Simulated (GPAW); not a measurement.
# CuCl2 (P4/mmm) in GPAW: notebook

Aim: see how the results for CuCl2 move with the level of theory and the settings. Levels: PBEsol, LDA. Tasks: band structure, equation of state.

Everything below comes from runs of GPAW 26.7.0. Logs are shortened: lines on timing, memory, paths and dates and some standing lists are left out, and cuts for length are marked. The log counts tension as positive stress, the text compression.

### Step 1. The crystal as given

Symmetry: P4/mmm, No. 123, tetragonal system. Conventional cell: a = 4.521 Å, b = 4.521 Å, c = 4.318 Å, α = 90.00°, β = 90.00°, γ = 90.00°. Around Cu (site symmetry 4/mmm) lie 4 Cl at 2.26 Å. Cl (site symmetry mmm) is surrounded by 2 Cu at 2.26 Å.

Measurements of this composition are mostly on another form, of space group No. 12.

### Step 2. Band structure, PBEsol

The input, run.py:

```python
from ase import Atoms
from ase.dft.bandgap import bandgap
from ase.io import write
from ase.units import GPa
from gpaw import GPAW, PW, setup_paths

setup_paths.insert(0, '.')

atoms = Atoms(['Cu', 'Cl', 'Cl'],
              cell=[[4.520648, 0.0, 0.0],
                    [0.0, 4.520648, 0.0],
                    [0.0, 0.0, 4.317712]],
              scaled_positions=[[0.0, 0.0, 0.0],
                                [0.0, 0.5, 0.0],
                                [0.5, 0.0, 0.0]],
              pbc=True)

calc = GPAW(mode=PW(600),
            xc='PBEsol',
            kpts={'size': (5, 5, 5), 'gamma': True},
            occupations={'name': 'fermi-dirac', 'width': 0.05},
            nbands=25,
            convergence={'density': 1e-05, 'energy': 1e-05},
            maxiter=150,
            txt='gpaw.txt')
atoms.calc = calc
energy = atoms.get_potential_energy()
forces = atoms.get_forces()
stress = atoms.get_stress()
calc.write('gs.gpw')
write('result.traj', atoms)
print(f'Energy: {energy:.6f} eV')
print('Forces (eV/A):')
print(forces.round(4))
print('Stress (GPa):', (stress / GPa).round(3))
print('Fermi level:', round(calc.get_fermi_level(), 4), 'eV')
print(f'Gap: {bandgap(calc)[0]:.4f} eV, direct: {bandgap(calc, direct=True)[0]:.4f} eV')

path = atoms.cell.bandpath('GXMGZRAZ,XR,MA', npoints=80, eps=1e-4)
bs_calc = calc.fixed_density(kpts=path, symmetry='off', nbands=42,
                             convergence={'bands': 'CBM+6.0', 'eigenstates': 1e-6}, txt='bands.txt')
bs = bs_calc.band_structure()
bs.write('bs.json')
print(f'Gap on the path: {bandgap(bs_calc)[0]:.4f} eV')
```

Potentials or basis: PAW data sets generated in the run's folder for this functional, pw.

Command:

```
$ gpaw-setup -f PBEsol Cl Cu
$ OMP_NUM_THREADS=1 python run.py
```

gpaw.txt:

```text
__  _  _
 | _ |_)|_||  |
 |__||  | ||/\| - 26.7.0

Input parameters:
  mode=PW(ecut=600.0),
  convergence={'density': 1e-05, 'energy': 1e-05},
  kpts=MonkhorstPack(size=(5, 5, 5), gamma=True),
  maxiter=150,
  nbands=25,
  occupations=Occupations(name='fermi-dirac', width=0.05),
  xc=XC(name='PBEsol')

Diagonalizing LCAO Hamiltonian
Converting LCAO to pw mode
    .----------.
   /|          |
  / |          |
 *  |          |
 |  |          |
 |  .----------.
 | Cl         /
 |/          /
 Cu----Cl---*

Atoms  # Å, Bohr magnetons
|   | symbol |        x |        y |        z |    initial magnetic moments |
|---|--------|----------|----------|----------|-----------------------------|
| 0 |     Cu | 0.000000 | 0.000000 | 0.000000 | ( 0.0000,  0.0000,  0.0000) |
| 1 |     Cl | 0.000000 | 2.260324 | 0.000000 | ( 0.0000,  0.0000,  0.0000) |
| 2 |     Cl | 2.260324 | 0.000000 | 0.000000 | ( 0.0000,  0.0000,  0.0000) |

Unit cell  # Å
| periodic |        x |        y |        z |  lengths |    angles |
|----------|----------|----------|----------|----------|-----------|
|      yes | 4.520648 | 0.000000 | 0.000000 | 4.520648 | 90.000000 |
|      yes | 0.000000 | 4.520648 | 0.000000 | 4.520648 | 90.000000 |
|      yes | 0.000000 | 0.000000 | 4.317712 | 4.317712 | 90.000000 |

Number of symmetries: 16
Symmetry operations  # r_c * U_cc + t_c -> r_c
|    | kind |            matrix            |
|----|------|------------------------------|
|  0 |  E   |  1, 0, 0,  0, 1, 0,  0, 0, 1 |
|  1 |  σ   |  1, 0, 0,  0, 1, 0,  0, 0,-1 |
|  2 |  σ   |  1, 0, 0,  0,-1, 0,  0, 0, 1 |
|  3 |  C2  |  1, 0, 0,  0,-1, 0,  0, 0,-1 |
|  4 |  σ   |  0, 1, 0,  1, 0, 0,  0, 0, 1 |
|  5 |  C2  |  0, 1, 0,  1, 0, 0,  0, 0,-1 |
|  6 |  C4  |  0, 1, 0, -1, 0, 0,  0, 0, 1 |
|  7 |  S4  |  0, 1, 0, -1, 0, 0,  0, 0,-1 |
|  8 |  C4  |  0,-1, 0,  1, 0, 0,  0, 0, 1 |
|  9 |  S4  |  0,-1, 0,  1, 0, 0,  0, 0,-1 |
| 10 |  σ   |  0,-1, 0, -1, 0, 0,  0, 0, 1 |
| 11 |  C2  |  0,-1, 0, -1, 0, 0,  0, 0,-1 |
| 12 |  σ   | -1, 0, 0,  0, 1, 0,  0, 0, 1 |
| 13 |  C2  | -1, 0, 0,  0, 1, 0,  0, 0,-1 |
| 14 |  C2  | -1, 0, 0,  0,-1, 0,  0, 0, 1 |
| 15 |  i   | -1, 0, 0,  0,-1, 0,  0, 0,-1 |

BZ-sampling:
  Number of BZ points: 125
  Number of IBZ points: 18

  Monkhorst-Pack size: [5, 5, 5]
  Monkhorst-Pack shift: [0, 0, 0]

K-points  # in reciprocal-cell coordinates
|     |                                coordinates |     weight |
|-----|--------------------------------------------|------------|
|   0 | (  0.00000000,   0.00000000,   0.00000000) | 0.00800000 |
|   1 | (  0.00000000,   0.00000000,   0.20000000) | 0.01600000 |
|   2 | (  0.00000000,   0.00000000,   0.40000000) | 0.01600000 |
|   3 | (  0.20000000,   0.00000000,   0.00000000) | 0.03200000 |
|   4 | (  0.20000000,   0.00000000,   0.20000000) | 0.06400000 |
|   5 | (  0.20000000,   0.00000000,   0.40000000) | 0.06400000 |
|   6 | (  0.20000000,   0.20000000,   0.00000000) | 0.03200000 |
|   7 | (  0.20000000,   0.20000000,   0.20000000) | 0.06400000 |
|   8 | (  0.20000000,   0.20000000,   0.40000000) | 0.06400000 |
|   9 | (  0.40000000,   0.00000000,   0.00000000) | 0.03200000 |
| ... |                                            |            |
|  17 | (  0.40000000,   0.40000000,   0.40000000) | 0.06400000 |

Plane wave coefficients: 2957
Cutoff: 600.0 eV

Spin-components: 1 (collinear spins)
Bands:           25
Projectors:      16
Spin-degeneracy: 2
Datatype:        complex128

Parallelization:
  kpt:    1
  domain: 1
  band:   1

Density:
  Valence electrons: 25.0
  Components: 1
  Grid points: [27 27 25]
  Charge: 0.0  # |e|

Potential:
  Grid points: [27 27 25]

species:
  Cu:
    name:    Copper
    Z:       29.0
    valence: 11
    core:    18
    charge:  0.0  # [|e|]
    compensation charges:
      type: gauss
      rc: 0.33  # [Å]
      lmax: 2
    cutoffs:
      filter: 2.06  # [Å]
      core: 2.43  # [Å]
    projectors
    | kind |    occ | energy [eV] | rcut [Å] |
    |------|--------|-------------|----------|
    |   4s |  1.000 |      -4.607 |    1.164 |
    |   4p |  0.000 |      -0.637 |    1.164 |
    |   3d | 10.000 |      -5.060 |    1.058 |
    |    s |        |      22.604 |    1.164 |
    |    p |        |      26.574 |    1.164 |
    |    d |        |      22.151 |    1.058 |

    Using partial waves for Cu as LCAO basis

  Cl:
    name:    Chlorine
    Z:       17.0
    valence: 7
    core:    10
    charge:  0.0  # [|e|]
    compensation charges:
      type: gauss
      rc: 0.25  # [Å]
      lmax: 2
    cutoffs:
      filter: 1.40  # [Å]
      core: 1.49  # [Å]
    projectors
    | kind |    occ | energy [eV] | rcut [Å] |
    |------|--------|-------------|----------|
    |   3s |  2.000 |     -20.615 |    0.794 |
    |   3p |  5.000 |      -8.561 |    0.794 |
    |    s |        |       6.597 |    0.794 |
    |    p |        |      18.651 |    0.794 |
    |    d |        |       0.000 |    0.794 |

    Using partial waves for Cl as LCAO basis

Reference energy: -70056.688869  # eV

eigensolver:
[... 26 lines left out ...]
convergence criteria:
- Maximum integral of absolute [dens]ity change: 1e-05 electrons / valence electron
- Maximum [total energy] change in last 3 cyles: 1e-05 eV / valence electron
- Maximum integral of absolute [eigenst]ate change: 4e-08 eV^2 / valence electron
maximum number of iterations: 150

SCF iterations
|iter     | |      energy | eigst |  dens |
|---------|-|-------------|-------|-------|
|iter:   1| |  -11.297579 | -0.05 |       |
|iter:   2| |  -10.299202 | -1.33 | -1.07 |
|iter:   3| |   -8.972899 | -1.18 | -1.16 |
|iter:   4| |   -8.933118 | -2.87 | -1.60 |
|iter:   5| |   -8.921645 | -3.00 | -1.74 |
|iter:   6| |   -8.909910 | -2.92 | -1.81 |
|iter:   7| |   -8.900169 | -3.65 | -2.12 |
|iter:   8| |   -8.901002 | -5.10 | -3.00 |
|iter:   9| |   -8.900734 | -6.07 | -3.06 |
|iter:  10| |   -8.900617 | -6.77 | -3.44 |
|iter:  11| |   -8.900554c| -7.43c| -3.78 |
|iter:  12| |   -8.900523c| -8.03c| -4.22 |
|iter:  13| |   -8.900520c| -8.74c| -5.18c|

Converged in 13 steps
Energy contributions relative to reference atoms: (reference = -70056.688869)

Energy contributions:
  Kinetic:          -4.918124
  Coulomb:           2.236764
  Zero:              0.119749
  External:          0.000000
  Xc:               -6.327683
  Entropy:          -0.022451
  Spinorbit:         0.000000
  ----------------------------
  Free energy:      -8.911745
  Extrapolated:     -8.900520

dipole moment: (-26.679075, -26.679075, -41.659940)  # |e|*Ang

Fermi level: -0.495
Eigenvalues  # (at kpt = [0.000, 0.000, 0.000])
| band index |      eig [eV] | occ [0-2] |
|------------|---------------|-----------|
|          0 |       -15.212 |     2.000 |
|        ... |               |           |
|          5 |        -2.592 |     2.000 |
|          6 |        -2.509 |     2.000 |
|          7 |        -2.350 |     2.000 |
|          8 |        -2.350 |     2.000 |
|          9 |        -2.209 |     2.000 |
|         10 |        -1.410 |     2.000 |
[... 8 lines left out ...]
|         19 |        10.992 |     0.000 |
|         20 |        10.992 |     0.000 |
|        ... |               |           |
|         24 |        15.133 |     0.000 |

No gap
No difference between direct/indirect transitions

Forces  # eV/Ang
|       x |        y |       z |
|---------|----------|---------|
| 0.00000 |  0.00000 | 0.00000 |  # Cu   0
| 0.00000 | -0.00000 | 0.00000 |  # Cl   1
| 0.00000 |  0.00000 | 0.00000 |  # Cl   2

Stress tensor  # eV/Ang^3
|        x |        y |        z |
|----------|----------|----------|
| 0.012587 | 0.000000 | 0.000000 |
| 0.000000 | 0.012587 | 0.000000 |
| 0.000000 | 0.000000 | 0.000217 |

# Writing to gs.gpw (mode='')
```

stdout:

```text
Energy: -8.900520 eV
Forces (eV/A):
[[ 0.  0.  0.]
 [ 0. -0.  0.]
 [ 0.  0.  0.]]
Stress (GPa): [2.017 2.017 0.035 0.    0.    0.   ]
Fermi level: -0.4952 eV
Gap: 0.0000 eV, direct: 0.0000 eV
Gap on the path: 0.0000 eV
```

bands.txt:

```text
Diagonalizing LCAO Hamiltonian
Converting LCAO to pw mode
convergence criteria:
- Maximum integral of absolute [eigenst]ate change: 1e-06 eV^2 / valence electron
maximum number of iterations: 150

SCF iterations
|iter     | |      energy | eigst |  dens |
|---------|-|-------------|-------|-------|
|iter:   1| |             | +0.56 |       |
[... 85 lines left out ...]
         [0.5       , 0.5       , 0.11111111],
         [0.5       , 0.5       , 0.16666667],
         [0.5       , 0.5       , 0.22222222],
         [0.5       , 0.5       , 0.27777778],
         [0.5       , 0.5       , 0.33333333],
         [0.5       , 0.5       , 0.38888889],
         [0.5       , 0.5       , 0.44444444],
         [0.5       , 0.5       , 0.5       ]])),
  maxiter=150,
  nbands=42,
  occupations=Occupations(name='fermi-dirac', width=0.05),
  symmetry=Symmetry(point_group=False, time_reversal=False),
  xc=XC(name='PBEsol')
```

Wall time 92 s (1 thread of Arm Neoverse V2, shared host); peak memory 0.42 GiB.

Results:

| Quantity | Value |
| --- | --- |
| Free energy | -8.9117 eV |
| Pressure | -1.4 GPa |
| Band gap along the path | none (metal or under the smearing width) |

Stress tensor (GPa, compression positive):
```
-2.02  0.00  0.00
 0.00 -2.02  0.00
 0.00  0.00 -0.03
```

Levels at the corners of the path, in eV from the Fermi level:
```tsv
point	band 10	band 11	band 12	band 13	band 14	band 15
Γ	-1.71	-0.91	-0.78	-0.78	2.53	6.22
X	-1.54	-0.98	-0.64	-0.45	5.82	7.59
M	-0.43	-0.43	0.13	1.67	6.52	7.64
Γ	-1.71	-0.91	-0.78	-0.78	2.53	6.22
Z	-1.59	-1.24	-0.75	-0.75	3.30	6.70
R	-1.68	-0.81	-0.68	-0.61	5.49	7.10
A	-0.65	-0.65	0.15	1.68	4.08	7.57
Z	-1.59	-1.24	-0.75	-0.75	3.30	6.70
X	-1.54	-0.98	-0.64	-0.45	5.82	7.59
R	-1.68	-0.81	-0.68	-0.61	5.49	7.10
M	-0.43	-0.43	0.13	1.67	6.52	7.64
A	-0.65	-0.65	0.15	1.68	4.08	7.57
```

Caveat: with these Cu and Au data sets, volumes or pressures lay over 1.5 % or 2 GPa off other programs in two to four cells of ten; this functional lacks dispersion, which binds the layers, so the pressure and a relaxed spacing across them are unreliable; an odd number of electrons without spin polarisation forces a metal; a magnetic or distorted state may lie lower; the run has no spin polarisation; semilocal functionals often make such compounds metallic where correlation or magnetic order opens a gap, which also shifts bond lengths.

### Step 3. Band structure, LDA

run.py: that of step 2 with these lines changed.

```diff
@@ -4,5 +4,3 @@
 from ase.units import GPa
-from gpaw import GPAW, PW, setup_paths
-
-setup_paths.insert(0, '.')
+from gpaw import GPAW, PW
 
@@ -18,3 +16,3 @@
 calc = GPAW(mode=PW(600),
-            xc='PBEsol',
+            xc='LDA',
             kpts={'size': (5, 5, 5), 'gamma': True},
```

Potentials or basis: the program's PAW data sets (release 1.2.1) made for this functional, pw.

Command:

```
$ OMP_NUM_THREADS=1 python run.py
```

Run time: 93 s. Hardware: 1 thread of Arm Neoverse V2, shared host; peak memory 0.42 GiB.

The run converged. Its results:

- Free energy: -9.7371 eV
- Pressure: -3.2 GPa
- Band gap along the path: none (metal or under the smearing width)

Stress tensor (GPa, compression positive):
```
-4.49  0.00  0.00
 0.00 -4.49  0.00
 0.00  0.00 -0.62
```

Levels at the corners of the path, in eV from the Fermi level:
```csv
point,band 9,band 10,band 11,band 12,band 13,band 14,band 15
Γ,-1.87,-1.75,-0.87,-0.77,-0.77,2.40,5.92
X,-1.77,-1.51,-1.02,-0.63,-0.43,5.66,7.28
M,-1.12,-0.41,-0.41,0.15,1.65,6.45,7.45
Γ,-1.87,-1.75,-0.87,-0.77,-0.77,2.40,5.92
Z,-1.90,-1.62,-1.21,-0.74,-0.74,3.21,6.50
R,-1.71,-1.70,-0.84,-0.68,-0.60,5.33,7.00
A,-1.08,-0.64,-0.64,0.17,1.66,3.93,7.28
Z,-1.90,-1.62,-1.21,-0.74,-0.74,3.21,6.50
X,-1.77,-1.51,-1.02,-0.63,-0.43,5.66,7.28
R,-1.71,-1.70,-0.84,-0.68,-0.60,5.33,7.00
M,-1.12,-0.41,-0.41,0.15,1.65,6.45,7.45
A,-1.08,-0.64,-0.64,0.17,1.66,3.93,7.28
```

Caveat: with these Cu and Au data sets, volumes or pressures lay over 1.5 % or 2 GPa off other programs in two to four cells of ten; an odd number of electrons without spin polarisation forces a metal; a magnetic or distorted state may lie lower; the run has no spin polarisation; semilocal functionals often make such compounds metallic where correlation or magnetic order opens a gap, which also shifts bond lengths.

### Step 4. Equation of state, LDA

The input, run.py:

```python
from ase import Atoms
from ase.eos import EquationOfState
from ase.io import Trajectory
from ase.units import GPa
from gpaw import GPAW, PW

atoms = Atoms(['Cu', 'Cl', 'Cl'],
              cell=[[4.520648, 0.0, 0.0],
                    [0.0, 4.520648, 0.0],
                    [0.0, 0.0, 4.317712]],
              scaled_positions=[[0.0, 0.0, 0.0],
                                [0.0, 0.5, 0.0],
                                [0.5, 0.0, 0.0]],
              pbc=True)

traj = Trajectory('eos.traj', 'w')
volumes, energies = [], []
for x in [0.94, 0.96, 0.98, 1.0, 1.02, 1.04, 1.06]:
    a = atoms.copy()
    a.set_cell(atoms.cell * x**(1 / 3), scale_atoms=True)
    calc = GPAW(mode=PW(600),
                xc='LDA',
                kpts={'size': (5, 5, 5), 'gamma': True},
                occupations={'name': 'fermi-dirac', 'width': 0.05},
                nbands=25,
                convergence={'density': 1e-05, 'energy': 1e-05},
                maxiter=150,
                txt=f'eos-{x:.2f}.txt')
    a.calc = calc
    energies.append(a.get_potential_energy(force_consistent=True))
    volumes.append(a.get_volume())
    p = -a.get_stress()[:3].mean() / GPa
    calc.write(f'eos-{x:.2f}.gpw')
    traj.write(a)
    print(f'{x:.2f} {volumes[-1]:10.4f} A^3 {energies[-1]:14.6f} eV {p:9.3f} GPa', flush=True)

v0, e0, B = EquationOfState(volumes, energies, eos='birchmurnaghan').fit()
print(f'V0 = {v0:.4f} A^3, E0 = {e0:.6f} eV, B0 = {B / GPa:.2f} GPa')
```

Command:

```
$ OMP_NUM_THREADS=1 python run.py
```

Wall time 2.7 min (1 thread of Arm Neoverse V2, shared host); peak memory 0.27 GiB.

It converged, with:

- Equilibrium volume: 27.08 Å³/atom (rough: see the caveat)
- Bulk modulus at fixed shape and positions: 45 GPa (rough)

Energy against volume, from the lowest point:
| volume (Å³/atom) | energy (meV/atom) |
| --- | --- |
| 27.648 | 0.00 |
| 28.236 | 4.83 |
| 28.824 | 12.48 |
| 29.413 | 22.63 |
| 30.001 | 34.91 |
| 30.589 | 49.14 |
| 31.177 | 65.03 |

Caveat: with these Cu and Au data sets, volumes or pressures lay over 1.5 % or 2 GPa off other programs in two to four cells of ten; the minimum lies near or beyond the end of the volumes run; the cell was scaled at fixed shape and fractional positions, which overstates the stiffness of a crystal with free parameters, most of all of layers and chains; the run has no spin polarisation.

### Step 5. Summary

| task | level | potentials or basis | band path | band points | pressure (GPa) |
| --- | --- | --- | --- | --- | --- |
| band structure | PBEsol | PAW data sets generated in the run's folder for this functional, pw | GXMGZRAZ,XR,MA | 80 | -1.4 |
| band structure | LDA | the program's PAW data sets (release 1.2.1) made for this functional, pw | GXMGZRAZ,XR,MA | 80 | -3.2 |
| equation of state | LDA | the program's PAW data sets (release 1.2.1) made for this functional, pw | - | - | - |

Alike in all rows: no spin polarisation; cell as given; k mesh 5 × 5 × 5; cutoff (eV) 600; smearing fermi-dirac 0.05 eV.

Caveats: with these Cu and Au data sets, volumes or pressures lay over 1.5 % or 2 GPa off other programs in two to four cells of ten; the run has no spin polarisation; an odd number of electrons without spin polarisation forces a metal (some runs); a magnetic or distorted state may lie lower (some runs); semilocal functionals often make such compounds metallic where correlation or magnetic order opens a gap, which also shifts bond lengths (some runs); this functional lacks dispersion, which binds the layers, so the pressure and a relaxed spacing across them are unreliable (some runs); the minimum lies near or beyond the end of the volumes run (some runs).

Total energies depend on the potentials used, so only differences within one code and one set of settings carry meaning.
